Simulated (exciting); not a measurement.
# CdPbS2 (P4/mmm) in exciting: reference runs

How does CdPbS2 come out in PBEsol? The cell is run as given.

Program: exciting sodium. These are calculated values, not measurements. Logs are shortened: lines on timing, memory, paths and dates and some standing lists are left out, and cuts for length are marked.

**1. The structure**

It takes space group P4/mmm (No. 123, tetragonal). Conventional cell: a = 4.092 Å, b = 4.092 Å, c = 5.794 Å, α = 90.00°, β = 90.00°, γ = 90.00°. Pb (site symmetry 4/mmm) has 6 S at 2.89 to 2.90 Å as nearest neighbours. Cd (site symmetry 4/mmm) has 6 S at 2.89 to 2.90 Å as nearest neighbours. Around S (site symmetry 4/mmm) lie 4 Cd at 2.89 Å and 2 Pb at 2.90 Å. S (site symmetry 4/mmm) has 4 Pb at 2.89 Å and 2 Cd at 2.90 Å as nearest neighbours.

The cell comes from a database or a generator and needn't be the stable form of this composition.

**2. Single point, PBEsol**

Contents of input.xml:

```xml
<input>
  <title>CdPbS2</title>
  <structure speciespath="./" tshift="false">
    <crystal scale="1">
      <basevect>7.731967506722 0.000000000000 0.000000000000</basevect>
      <basevect>0.000000000000 7.731967506722 0.000000000000</basevect>
      <basevect>0.000000000000 0.000000000000 10.949880079137</basevect>
    </crystal>
    <species speciesfile="Pb.xml" rmt="2.3">
      <atom coord="0.500000000000 0.500000000000 0.500000000000"/>
    </species>
    <species speciesfile="Cd.xml" rmt="2.3">
      <atom coord="0.000000000000 0.000000000000 0.000000000000"/>
    </species>
    <species speciesfile="S.xml" rmt="1.9">
      <atom coord="0.500000000000 0.500000000000 0.000000000000"/>
      <atom coord="0.000000000000 0.000000000000 0.500000000000"/>
    </species>
  </structure>
  <groundstate do="fromscratch" ngridk="7 7 5" rgkmax="7.5" gmaxvr="14" lmaxapw="10" lmaxmat="10" lmaxvr="8" xctype="GGA_PBE_SOL" stype="Fermi Dirac" swidth="0.00183747" nempty="14" ValenceRelativity="iora*" epsengy="1e-05" epspot="1e-05" maxscl="60" tforce="true" outputlevel="normal"/>
  <properties>
    <chargedensityplot>
      <plot3d>
        <box grid="21 21 29">
          <origin coord="0 0 0"/>
          <point coord="1 0 0"/>
          <point coord="0 1 0"/>
          <point coord="0 0 1"/>
        </box>
      </plot3d>
    </chargedensityplot>
    <elfplot>
      <plot3d>
        <box grid="21 21 29">
          <origin coord="0 0 0"/>
          <point coord="1 0 0"/>
          <point coord="0 1 0"/>
          <point coord="0 0 1"/>
        </box>
      </plot3d>
    </elfplot>
    <exccplot>
      <plot3d>
        <box grid="21 21 29">
          <origin coord="0 0 0"/>
          <point coord="1 0 0"/>
          <point coord="0 1 0"/>
          <point coord="0 0 1"/>
        </box>
      </plot3d>
    </exccplot>
  </properties>
</input>
```

Potentials or basis: all-electron LAPW+lo, shipped species files, valence relativity iora*.

Started as:

```bash
OMP_NUM_THREADS=1 exciting_smp
```

INFO.OUT:

```text
================================================================================
EXCITING SODIUM started
[... 10 lines left out ...]

 Lattice vectors (cartesian) :
      7.7319675067      0.0000000000      0.0000000000
      0.0000000000      7.7319675067      0.0000000000
      0.0000000000      0.0000000000     10.9498800791

 Reciprocal lattice vectors (cartesian) :
      0.8126243808      0.0000000000      0.0000000000
      0.0000000000      0.8126243808      0.0000000000
      0.0000000000      0.0000000000      0.5738131616

 Unit cell volume                           :     654.6202014313
 Brillouin zone volume                      :       0.3789223322

 Species :    1 (Pb)
     parameters loaded from                 :    Pb.xml
     name                                   :    lead
     nuclear charge                         :     -82.00000000
     electronic charge                      :      82.00000000
     atomic mass                            :  377702.49410000
     muffin-tin radius                      :       2.30000000
     # of radial points in muffin-tin       :     450

     atomic positions (lattice) :
       1 :   0.50000000  0.50000000  0.50000000

 Species :    2 (Cd)
     parameters loaded from                 :    Cd.xml
     name                                   :    cadmium
     nuclear charge                         :     -48.00000000
     electronic charge                      :      48.00000000
     atomic mass                            :  204912.71750000
     muffin-tin radius                      :       2.30000000
     # of radial points in muffin-tin       :     400

     atomic positions (lattice) :
       1 :   0.00000000  0.00000000  0.00000000

 Species :    3 (S)
     parameters loaded from                 :    S.xml
     name                                   :    sulphur
     nuclear charge                         :     -16.00000000
     electronic charge                      :      16.00000000
     atomic mass                            :   58452.74216000
     muffin-tin radius                      :       1.90000000
     # of radial points in muffin-tin       :     300

     atomic positions (lattice) :
       1 :   0.50000000  0.50000000  0.00000000
       2 :   0.00000000  0.00000000  0.50000000

 Total number of atoms per unit cell        :       4

 Spin treatment                             :    spin-unpolarised

 Number of Bravais lattice symmetries       :      16
 Number of crystal symmetries               :      16

 k-point grid                               :       7    7    5
 Total number of k-points                   :      30
 k-point set is reduced with crystal symmetries

 R^MT_min * |G+k|_max (rgkmax)              :       7.50000000
 Species with R^MT_min                      :       3 (S)
 Maximum |G+k| for APW functions            :       3.94736842
 Maximum |G| for potential and density      :      14.00000000

 G-vector grid sizes                        :      36    36    50
 Total number of G-vectors                  :   30317

 Maximum angular momentum used for
     APW functions                          :      10
     computing H and O matrix elements      :      10
     potential and density                  :       8
     inner part of muffin-tin               :       2

 Total nuclear charge                       :    -162.00000000
 Total electronic charge                    :     162.00000000
 Total core charge                          :     118.00000000
 Total valence charge                       :      44.00000000

 Number of empty states                     :      14
 Total number of valence states             :      37

 Maximum Hamiltonian size                   :     724
 Maximum number of plane-waves              :     690
 Total number of local-orbitals             :      34

 Exchange-correlation type                  :      22
     PBEsol, Phys. Rev. Lett. 100, 136406 (2008)
     Generalised gradient approximation (GGA)

[... 20 lines left out ...]
+ SCF iteration number :    1                                                  +
++++++++++++++++++++++++++++++++++++++++++++++++++++++++++++++++++++++++++++++++
 Total energy                               :    -27302.50744434
 _______________________________________________________________
 Fermi energy                               :         0.19166387
 Kinetic energy                             :     31034.70788329
 Coulomb energy                             :    -57750.44549455
 Exchange energy                            :      -576.75768956
 Correlation energy                         :       -10.01214352

 DOS at Fermi energy (states/Ha/cell)       :         5.98397839

 Electron charges :
     core                                   :       118.00000000
     core leakage                           :         0.01480168
     valence                                :        44.00000000
     interstitial                           :         9.86736699
     charge in muffin-tin spheres :
                  atom     1    Pb          :        78.93862730
                  atom     2    Cd          :        45.64591839
                  atom     3     S          :        13.75168157
                  atom     4     S          :        13.79640575
     total charge in muffin-tins            :       152.13263301
     total charge                           :       162.00000000

++++++++++++++++++++++++++++++++++++++++++++++++++++++++++++++++++++++++++++++++
+ SCF iteration number :    2                                                  +
++++++++++++++++++++++++++++++++++++++++++++++++++++++++++++++++++++++++++++++++
 Total energy                               :    -27310.48162789
 _______________________________________________________________
 Fermi energy                               :         0.19783489
 Kinetic energy                             :     31028.42923384
 Coulomb energy                             :    -57752.13018063
 Exchange energy                            :      -576.76300313
 Correlation energy                         :       -10.01767797
[... 528 lines left out ...]
 DOS at Fermi energy (states/Ha/cell)       :        13.05700037

 Electron charges :
     core                                   :       118.00000000
     core leakage                           :         0.01456891
     valence                                :        44.00000000
     interstitial                           :        10.12715109
     charge in muffin-tin spheres :
                  atom     1    Pb          :        79.04408599
                  atom     2    Cd          :        45.85477989
                  atom     3     S          :        13.47544200
                  atom     4     S          :        13.49854102
     total charge in muffin-tins            :       151.87284891
     total charge                           :       162.00000000

 RMS change in effective potential (target) :  0.214102E-08  ( 0.100000E-04)
 Absolute change in total energy   (target) :  0.214110E-05  ( 0.100000E-04)
 Charge distance                   (target) :  0.848026E-09  ( 0.100000E-04)
 Abs. change in max-nonIBS-force   (target) :   0.00000      ( 0.500000E-04)

++++++++++++++++++++++++++++++++++++++++++++++++++++++++++++++++++++++++++++++++
| Convergency criteria checked for the last 2 iterations                       +
| Convergence targets achieved. Performing final SCF iteration                 +
++++++++++++++++++++++++++++++++++++++++++++++++++++++++++++++++++++++++++++++++
 Total energy                               :    -27313.69228231
 _______________________________________________________________
 Fermi energy                               :         0.19429210
 Kinetic energy                             :     31024.66364776
 Coulomb energy                             :    -57751.61447971
 Exchange energy                            :      -576.72146446
 Correlation energy                         :       -10.01998590

 DOS at Fermi energy (states/Ha/cell)       :        13.05699950

 Electron charges :
     core                                   :       118.00000000
     core leakage                           :         0.01456891
     valence                                :        44.00000000
     interstitial                           :        10.12715110
     charge in muffin-tin spheres :
                  atom     1    Pb          :        79.04408599
                  atom     2    Cd          :        45.85477988
                  atom     3     S          :        13.47544201
                  atom     4     S          :        13.49854101
     total charge in muffin-tins            :       151.87284890
     total charge                           :       162.00000000

++++++++++++++++++++++++++++++++++++++++++++++++++++++++++++++++++++++++++++++++
+ Self-consistent loop stopped                                                 +
++++++++++++++++++++++++++++++++++++++++++++++++++++++++++++++++++++++++++++++++
 STATE.OUT is written

--------------------------------------------------------------------------------
- Writing atomic positions and forces                                          -
--------------------------------------------------------------------------------

 Atomic positions (lattice) :
 atom     1  Pb  :     0.50000000    0.50000000    0.50000000
 atom     2  Cd  :     0.00000000    0.00000000    0.00000000
 atom     3   S  :     0.50000000    0.50000000    0.00000000
 atom     4   S  :     0.00000000    0.00000000    0.50000000

 Total atomic forces including IBS (cartesian) :
 atom     1  Pb  :     0.00000000    0.00000000    0.00000000
 atom     2  Cd  :     0.00000000    0.00000000    0.00000000
 atom     3   S  :     0.00000000    0.00000000    0.00000000
 atom     4   S  :     0.00000000    0.00000000    0.00000000

 Atomic force components including IBS (cartesian) :
 atom     1  Pb  :    -0.00000000    0.00000000    0.00000000   HF force
                 :     0.00000000    0.00000000    0.00000000   core correction
                 :    -0.00000000    0.00000000    0.00000000   IBS correction
 atom     2  Cd  :     0.00000000    0.00000000    0.00000000   HF force
                 :    -0.00000000    0.00000000    0.00000000   core correction
                 :     0.00000000    0.00000000    0.00000000   IBS correction
 atom     3   S  :    -0.00000000    0.00000000    0.00000000   HF force
                 :    -0.00000000    0.00000000    0.00000000   core correction
                 :     0.00000000    0.00000000    0.00000000   IBS correction
 atom     4   S  :     0.00000000    0.00000000    0.00000000   HF force
                 :    -0.00000000    0.00000000    0.00000000   core correction
                 :    -0.00000000    0.00000000    0.00000000   IBS correction

********************************************************************************
[... 7 lines left out ...]
| EXCITING SODIUM stopped                                                      =
================================================================================
```

Wall time 5.9 min (1 thread of Intel Xeon 6975P-C (Granite Rapids), shared host); peak memory 0.23 GiB.

What came out:

```
Free energy                                       : -743243.4347 eV
Band gap on the k mesh                            : none (metal or under the smearing width)
All electrons inside the program's atomic spheres : Pb 79.04; Cd 45.85; S 13.48, 13.50 (radii Pb 2.3, Cd 2.3, S 1.9 bohr)
```

Caveat: the log's total energy holds no entropy term; the free energy is that total less TS from the occupations.
